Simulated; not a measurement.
# Al3Ag (Pm-3m): convergence test of the plane-wave cutoff from a Python script

How high a cutoff does Al3Ag (Pm-3m) need? The task is a convergence test of the plane-wave cutoff, for Al3Ag (Pm-3m).

Computed with an electronic-structure code, driven from Python. Level of theory: DFT r2SCAN, plane waves, PAW.

## 1. The system

The structure is cubic, space group Pm-3m (No. 221). Conventional cell: a = 4.082 Å, b = 4.082 Å, c = 4.082 Å, α = 90.00°, β = 90.00°, γ = 90.00°. Al (site symmetry 4/mmm) is surrounded by 8 Al at 2.89 Å and 4 Ag at 2.89 Å. Ag (site symmetry m-3m) is surrounded by 12 Al at 2.89 Å.

No structure file is read: the coordinates are typed or built in the script.

## 2. The script

The input, ecut.py:

```python
# -*- coding: utf-8 -*-
'''Convergence of Al3Ag with the plane-wave cutoff.'''

import warnings

import dft
import matplotlib.pyplot as plt
from pymatgen.core import Lattice, Structure
from pymatgen.io.ase import AseAtomsAdaptor

warnings.simplefilter('ignore', dft.DeckWarning)

pmg_structure = Structure(
    Lattice([[4.081513, 0.0, 0.0], [0.0, 4.081513, 0.0], [0.0, 0.0, 4.081513]]),
    ['Al', 'Al', 'Al', 'Ag'],
    [
        [0.0, 0.5, 0.5],
        [0.5, 0.0, 0.5],
        [0.5, 0.5, 0.0],
        [0.0, 0.0, 0.0],
    ],
)
al3ag = dft.Crystal.from_ase(AseAtomsAdaptor.get_atoms(pmg_structure))

job = (
    al3ag.calculation()
    .kpoints(5)
    .scf(tolerance=1e-05, max_iterations=60, extra_bands=6)
    .functional('r2scan')
    .occupations('cold', width=0.05)
)

rows = []
for value in [250, 325, 400, 475, 550]:
    summary = job.basis(value).run(threads=1, pin='off').report
    rows.append((value, summary['free_energy_ev'] / len(summary['lattice']['sites']), summary['n_iterations'], summary['n_pw']))

print(' cutoff (eV)   F/atom (eV)    iterations   plane waves')
for row in rows:
    print(f'{str(row[0]):>12s}  {row[1]:12.5f}  {row[2]:12d}  {row[3]:12d}')

# differences from the last row
for row in rows[:-1]:
    shift = 1000 * (row[1] - rows[-1][1])
    print(f'{row[0]}: {shift:+.2f} meV/atom' + ('  (within 5 meV)' if abs(shift) < 5 else ''))
plt.figure(figsize=(4.5, 3))
plt.plot([str(row[0]) for row in rows], [1000 * (row[1] - rows[-1][1]) for row in rows], 'o-')
plt.xlabel('cutoff (eV)')
plt.ylabel('F - F(last) (meV/atom)')
plt.tight_layout()
plt.savefig('ecut.png', dpi=100)
```

## 3. Launch

Run with:

```console
> python ecut.py
```

The program printed:

```text
 cutoff (eV)   F/atom (eV)    iterations   plane waves
         250   -2305.77968             6           619
         325   -2306.18158             5           895
         400   -2306.19947             5          1237
         475   -2306.20147             5          1575
         550   -2306.20210             5          1935
250: +422.42 meV/atom
325: +20.51 meV/atom
400: +2.62 meV/atom  (within 5 meV)
475: +0.62 meV/atom  (within 5 meV)
```

Wall time 8.5 s (1 thread of Arm Neoverse V1, shared host); peak memory 0.55 GiB.

Lines on the test bed's own set-up are left out of the output.

A comment line of the script is reworded here; the code is as run.

## 4. What each run gave

From the records of these 5 runs:

| run | cutoff (eV) | energy from run 5 (meV/atom) | SCF cycles | CPU time (s) |
| --- | --- | --- | --- | --- |
| 1 | 250 | 422.42 | 6 | 0.99 |
| 2 | 325 | 20.51 | 5 | 0.83 |
| 3 | 400 | 2.62 | 5 | 1.2 |
| 4 | 475 | 0.62 | 5 | 1.4 |
| 5 | 550 | 0.00 | 5 | 1.7 |

Energies are free energies F = E - TS of the smeared occupations. 

## 5. What came out

| quantity | value |
| --- | --- |
| runs compared | 5 |
| last run but one, from the last | +0.62 meV/atom |
| within 5 meV/atom of the last run from | 400 |

From 400 eV on it stays within 5 meV an atom of the value at 550 eV; the first row (250 eV) is off by 422.4 meV and the last but one by 0.62 meV. The energy falls steadily, as expected when plane waves are added. The mesh is modest for a metal, so energies can be off by several to tens of meV an atom and pressures by half a GPa or more; differences at equal mesh fare better. This cell is a computed structure, which may not be the phase found in nature. Shifts are counted from the last row, which is itself no proven limit.
